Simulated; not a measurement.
CuI2 under changes of volume

One of the cells (40.964 Å³/atom); the others are scaled copies at fixed shape and fractional positions:

```
I Cu
1.0
     5.20038    0.00000    0.00000
     0.00000    5.20038    0.00000
     0.00000    0.00000    4.54417
I Cu
2 1
Cartesian
  2.6002 0.0000 0.0000
  0.0000 2.6002 0.0000
  0.0000 0.0000 0.0000
```

The cell comes from a database or a generator and needn't be the stable form of this composition.

```yaml
Program: an electronic-structure code
Functional: PBE
Potentials_or_basis: built-in PAW
Cutoff: "420 eV (not typed: the program's choice for these potentials)"
k_mesh: 5 × 5 × 6
Occupations: fermi-dirac, width 0.05 eV
Spin: no spin polarisation
```

```csv
volume (Å³/atom),energy over the lowest point (meV/atom),pressure (GPa)
38.506,29.29,2.8
39.326,17.14,2.0
40.145,8.50,1.4
40.964,3.00,0.8
41.783,0.26,0.3
42.603,0.00,-0.2
43.422,?,?
```

**Question.** What does the run at 43.422 Å³/atom give?

**Answer.** Energy over the lowest point 1.93 meV/atom; pressure -0.6 GPa.

Worked out: A Birch-Murnaghan fit of order 3 (a polynomial in V^(-2/3)) to the other rows has its minimum at 42.28 Å³/atom with B0 = V·E''(V) = 23 GPa and B' = 5.0 at fixed shape and positions, which overstates the stiffness. It gives 1.94 meV/atom at 43.422 Å³/atom, against the run's 1.93, and -dE/dV = -0.6 GPa, against -0.6.

Energies are extrapolated to zero smearing.

Caveats: this functional lacks dispersion, which binds the layers, so the pressure and a relaxed spacing across them are unreliable; an odd number of electrons without spin polarisation forces a metal; a magnetic or distorted state may lie lower; the run has no spin polarisation.

Timing: 7 timed runs behind this (PBE single point; inputs of 3 atoms) took 2.3 to 3.8 s of wall time each (median 2.5 s), on 2 threads of Intel Xeon at 2.7 GHz. Launch command: `dft run input.yaml --threads 2 --pin off --max-ram 5120MiB --backend cpu --events-out ev --progress --plain --runs-dir out`. The hosts were shared, so the times are rough. The program was a development build.
